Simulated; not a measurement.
**AsH− (doublet): one geometry, many settings**

What do other methods and options give for AsH− (doublet) at this geometry, and how long do they take?

Program: an electronic-structure code, Gaussian basis. Level of theory: the settings change from run to run. These are calculated values, not measurements.

13 further runs of the same task are left out: 5 that didn't finish, 8 set aside as unsound or not needed. Runs told in other sessions of the task aren't counted.

## 1. The geometry

The geometry is a PBE0/def2-TZVPD stationary point (not a proven minimum). No spin-orbit coupling is included. The filled d shell of As may be among the frozen orbitals whatever the setting's name suggests.

2 atoms, charge -1, spin multiplicity 2.

Atoms are counted from 1 here; the program's logs count them from 0.

Bond lengths: As1–H2 1.548 Å.

## 2. CCSD on ROHF/aug-cc-pVDZ

Contents of in.yaml:

```yaml
crystal:
  periodic: [false, false, false]
  atoms:
    - {symbol: As, position_ang: [0.000000, 0.000000, 0.000000]}
    - {symbol: H, position_ang: [0.000000, 0.000000, 1.547800]}
basis:
  gaussian: {orbitals: aug-cc-pVDZ, fitting: {mean_field: def2-universal-jkfit}, point_charges: [{charge: -1.00, position_ang: [2.842, -0.051, 0.360]}]}
total_charge: -1
magnetization: {spin_polarized: false, initial_magnetization: 1}
correlation: {method: ccsd, electrons: all}
```

Started as:

```sh
$ dft run in.yaml --threads 1 --pin off --events-out ev --progress --plain --max-ram 2393MiB
```

The log of the run, cut to the lines that bear on the results:

```text
Functional definition: HF
  name "HF"
  cite "Fock, Z. Phys. 61, 126 (1930) doi:10.1007/BF01340294"
  parent pbe
[...]
284 factors; integrals over basis functions are off by at most 4.2e-1 eV
[...]
mean field -60806.42765669 eV, -2234.5950003062 hartree, gradient 2.4e-6 eV, S^2 0.750000; 11 other end points of the search recorded, 0 dependent functions left out
[...]
determinant -60806.42765669 eV, -2234.5950003062 hartree, with singles and doubles -60810.74950634 eV, -2234.7538253517 hartree
determinant -60805.86204855 eV, -2234.5742145904 hartree, with singles and doubles -60810.30032321 eV, -2234.7373181761 hartree
determinant -60805.13036041 eV, -2234.5473255474 hartree, with singles and doubles -60809.29123264 eV, -2234.7002347817 hartree
determinant -60804.01810318 eV, -2234.5064508481 hartree, with singles and doubles -60808.18793389 eV, -2234.6596893004 hartree
determinant -60803.80886176 eV, -2234.4987613679 hartree, with singles and doubles -60807.84221161 eV, -2234.6469842408 hartree
determinant -60803.22599076 eV, -2234.4773412536 hartree, with singles and doubles -60807.25882133 eV, -2234.6255450435 hartree
determinant -60806.42765669 eV, -2234.5950003062 hartree, with singles and doubles -60810.74970343 eV, -2234.7538325943 hartree
determinant -60805.86204855 eV, -2234.5742145904 hartree, with singles and doubles -60810.31302197 eV, -2234.7377848468 hartree
unrestricted determinant -60806.56937269 eV, -2234.6002082733 hartree, S^2 1.6824
reference -60806.42765669 eV, -2234.5950003062 hartree; 18, 17 occupied and 27, 28 virtual orbitals, 284 factors
second order -3.77371017 eV of doubles, -0.05277914 eV of singles
cycle   1  -4.32204696 eV  change   -2.2e-7 eV  update   2.6e-6
Total energy: -60810.74970365 eV, -2234.7538326025 hartree
```

Run time: 20 s. Hardware: 1 thread of Arm Neoverse V1, shared host.

From the report: correlation -4.3220 eV; T1 0.011; largest double amplitude 0.08.

## 3. NEVPT4(SD)(1,5)/cc-pVDZ

Contents of in.yaml:

```yaml
crystal:
  periodic: [false, false, false]
  atoms:
    - {symbol: As, position_ang: [0.000000, 0.000000, 0.000000]}
    - {symbol: H, position_ang: [0.000000, 0.000000, 1.547800]}
basis:
  gaussian: {orbitals: cc-pVDZ}
total_charge: -1
magnetization: {spin_polarized: false, initial_magnetization: 1}
correlation: {method: fic_nevpt4_sd, electrons: outside_noble_gas, active_space: {window: {electrons: 1, orbitals: 5}}}
```

Launched as before.

The log of the run, cut to the lines that bear on the results:

```text
Functional definition: HF
  name "HF"
  cite "Fock, Z. Phys. 61, 126 (1930) doi:10.1007/BF01340294"
  parent pbe
[...]
373 factors; integrals over basis functions are off by at most 1.3e-3 eV
[...]
mean field -60809.45835775 eV, -2234.7063765159 hartree, gradient 2.4e-6 eV, S^2 0.750000; 2 other end points of the search recorded, 0 dependent functions left out
reference -60809.45835775 eV, -2234.7063765159 hartree; 18, 17 occupied and 14, 15 virtual orbitals, 373 factors
state -60809.45835775 eV, -2234.7063765159 hartree
state -60809.45835775 eV, -2234.7063765159 hartree; corrected -60812.63031883 eV, -2234.8229439358 hartree
WARN: 4 active orbitals are nearly empty or full. The corrections depend on them more than the energy does, and are more stable in an active space without them
Total energy: -60812.63031883 eV, -2234.8229439358 hartree
```

Run time: 1.4 s. Hardware: 1 thread of Arm Neoverse V1, shared host.

From the report: 2 determinants; active occupations 1.00, 0.00, 0.00, 0.00, 0.00. The report marks this result as in doubt.

## 4. MRCISD+Q(1,6)/6-31G

Contents of in.yaml:

```yaml
crystal:
  periodic: [false, false, false]
  atoms:
    - {symbol: As, position_ang: [0.000000, 0.000000, 0.000000]}
    - {symbol: H, position_ang: [0.000000, 0.000000, 1.547800]}
basis:
  gaussian: {orbitals: 6-31G}
total_charge: -1
magnetization: {spin_polarized: false, initial_magnetization: 1}
correlation: {method: fic_mrcisd_q, electrons: outside_noble_gas, active_space: {window: {electrons: 1, orbitals: 6}}}
```

Same command.

The log of the run, cut to the lines that bear on the results:

```text
Functional definition: HF
  name "HF"
  cite "Fock, Z. Phys. 61, 126 (1930) doi:10.1007/BF01340294"
  parent pbe
[...]
282 factors; integrals over basis functions are off by at most 5.8e-4 eV
[...]
mean field -60801.09092602 eV, -2234.3988790714 hartree, gradient 4.0e-6 eV, S^2 0.750000; 2 other end points of the search recorded, 0 dependent functions left out
reference -60801.09092602 eV, -2234.3988790714 hartree; 18, 17 occupied and 13, 14 virtual orbitals, 282 factors
state -60801.09092602 eV, -2234.3988790714 hartree
contracted CI cycle   1: correlation 0.00000000 eV, 0.0000000000 hartree, residual 8.35e0 eV
contracted CI cycle   2: correlation -1.33710969 eV, -0.0491378749 hartree, residual 1.82e0 eV
contracted CI cycle   3: correlation -1.41748832 eV, -0.0520917349 hartree, residual 4.47e-1 eV
contracted CI cycle   4: correlation -1.42256647 eV, -0.0522783535 hartree, residual 1.22e-1 eV
contracted CI cycle   5: correlation -1.42280084 eV, -0.0522869664 hartree, residual 2.81e-2 eV
contracted CI cycle   6: correlation -1.42281567 eV, -0.0522875116 hartree, residual 7.99e-3 eV
contracted CI cycle   7: correlation -1.42281684 eV, -0.0522875543 hartree, residual 1.89e-3 eV
contracted CI cycle   8: correlation -1.42281691 eV, -0.0522875570 hartree, residual 4.43e-4 eV
state -60801.09092602 eV, -2234.3988790714 hartree; corrected -60802.57299165 eV, -2234.4533439791 hartree
WARN: 5 active orbitals are nearly empty or full. The corrections depend on them more than the energy does, and are more stable in an active space without them
Total energy: -60802.57299165 eV, -2234.4533439791 hartree
```

It took 1.4 s on 1 thread of Arm Neoverse V1, shared host.

From the report: 2 determinants; active occupations 1.00, 0.00, 0.00, 0.00, 0.00, 0.00. The report marks this result as in doubt.

## 5. BCCD on ROHF/6-31G*

Contents of in.yaml:

```yaml
crystal:
  periodic: [false, false, false]
  atoms:
    - {symbol: As, position_ang: [0.000000, 0.000000, 0.000000]}
    - {symbol: H, position_ang: [0.000000, 0.000000, 1.547800]}
basis:
  gaussian: {orbitals: "6-31G*"}
total_charge: -1
magnetization: {spin_polarized: false, initial_magnetization: 1}
correlation: {method: bccd, electrons: outside_noble_gas}
scf: {lower_state_search: off}
```

Launched as before.

The log of the run, cut to the lines that bear on the results:

```text
Functional definition: HF
  name "HF"
  cite "Fock, Z. Phys. 61, 126 (1930) doi:10.1007/BF01340294"
  parent pbe
[...]
363 factors; integrals over basis functions are off by at most 6.7e-4 eV
[...]
mean field -60802.51046558 eV, -2234.4510461883 hartree, gradient 5.9e-6 eV, S^2 0.750000; 0 other end points of the search recorded, 0 dependent functions left out
14 core orbitals not correlated: weight in the atoms' cores, before any rotation towards them, 1.000 or more for the frozen orbitals, at most 0.000 for the correlated occupied ones
reference -60802.51046558 eV, -2234.4510461883 hartree; 4, 3 occupied and 19, 20 virtual orbitals, 363 factors
second order -2.34050640 eV of doubles, -0.05237492 eV of singles
cycle   1  -2.77454949 eV  change   -3.8e-1 eV  update   4.8e-2
[...]
cycle   9  -2.90127986 eV  change    2.3e-6 eV  update   3.1e-6
Total energy: -60805.41174544 eV, -2234.5576662565 hartree
Checks for a lower state left out: stability, starts, cluster_reference, orbital_swaps, neighbouring_geometries, increment
```

Wall time 0.64 s (1 thread of Arm Neoverse V1, shared host).

From the report: correlation -2.9013 eV; largest double amplitude 0.08.

## 6. CCSDT(Q)/B on UHF/6-31G

Contents of in.yaml:

```yaml
crystal:
  periodic: [false, false, false]
  atoms:
    - {symbol: As, position_ang: [0.000000, 0.000000, 0.000000]}
    - {symbol: H, position_ang: [0.000000, 0.000000, 1.547800]}
basis:
  gaussian: {orbitals: 6-31G}
total_charge: -1
magnetization: {spin_polarized: true, initial_magnetization: 1}
correlation: {method: ccsdt_q_b, electrons: valence}
```

The command is unchanged.

The log of the run, cut to the lines that bear on the results:

```text
Functional definition: HF
  name "HF"
  cite "Fock, Z. Phys. 61, 126 (1930) doi:10.1007/BF01340294"
  parent pbe
[...]
457 factors; integrals over basis functions are off by at most 3.4e-8 eV
[...]
mean field -60801.11326647 eV, -2234.3997000681 hartree, gradient 1.3e-6 eV, S^2 0.753013; 2 other end points of the search recorded, 0 dependent functions left out
9 core orbitals not correlated: weight in the atoms' cores, before any rotation towards them, 1.000 or more for the frozen orbitals, at most 0.000 for the correlated occupied ones
reference -60801.11326647 eV, -2234.3997000681 hartree; 9, 8 occupied and 13, 14 virtual orbitals, 457 factors
second order -5.08982472 eV of doubles, -0.00000000 eV of singles
cycle   1  -4.96382135 eV  change    1.3e-1 eV  update   4.6e-2
[...]
cycle  12  -5.17111828 eV  change   -1.9e-6 eV  update   1.7e-6
perturbative correction -0.00101463 eV, -0.0000372870 hartree
Total energy: -60806.28539938 eV, -2234.5897724468 hartree
```

It took 9.5 s on 1 thread of Arm Neoverse V1, shared host; peak memory 0.3 GiB.

From the report: ⟨S²⟩ of the determinant 0.753 (pure doublet: 0.75); correlation -5.1721 eV; T1 0.005; largest double amplitude 0.09.

## 7. All runs side by side

 † marks a result that the program doubts.

```
                                           level         correlated  functions  energy (eV)    time
CCSD on ROHF/aug-cc-pVDZ (beside a point charge)                all         45  -60810.7497    20 s
                       NEVPT4(SD)(1,5)/cc-pVDZ †  outside noble gas         32  -60812.6303   1.4 s
                           MRCISD+Q(1,6)/6-31G †  outside noble gas         31  -60802.5730   1.4 s
                             BCCD on ROHF/6-31G*  outside noble gas         37  -60805.4117  0.64 s
                         CCSDT(Q)/B on UHF/6-31G            valence         31  -60806.2854   9.5 s
```

## 8. Results

| quantity | value |
| --- | --- |
| runs | 5 |
| quickest | BCCD on ROHF/6-31G*, 0.64 s |
| slowest | CCSD on ROHF/aug-cc-pVDZ (beside a point charge), 20 s |

**Reading.** Total energies in different bases, with other cores or another treatment of relativity can't be set against each other. «valence» and «outside noble gas» are the program's key words; the logs give how many orbitals each freezes, and for Ga to Kr the 3d shell needn't follow the word's plain sense. CCSD on ROHF/aug-cc-pVDZ (beside a point charge) took 30 times as long as BCCD on ROHF/6-31G*; the jobs differ in more than the method.
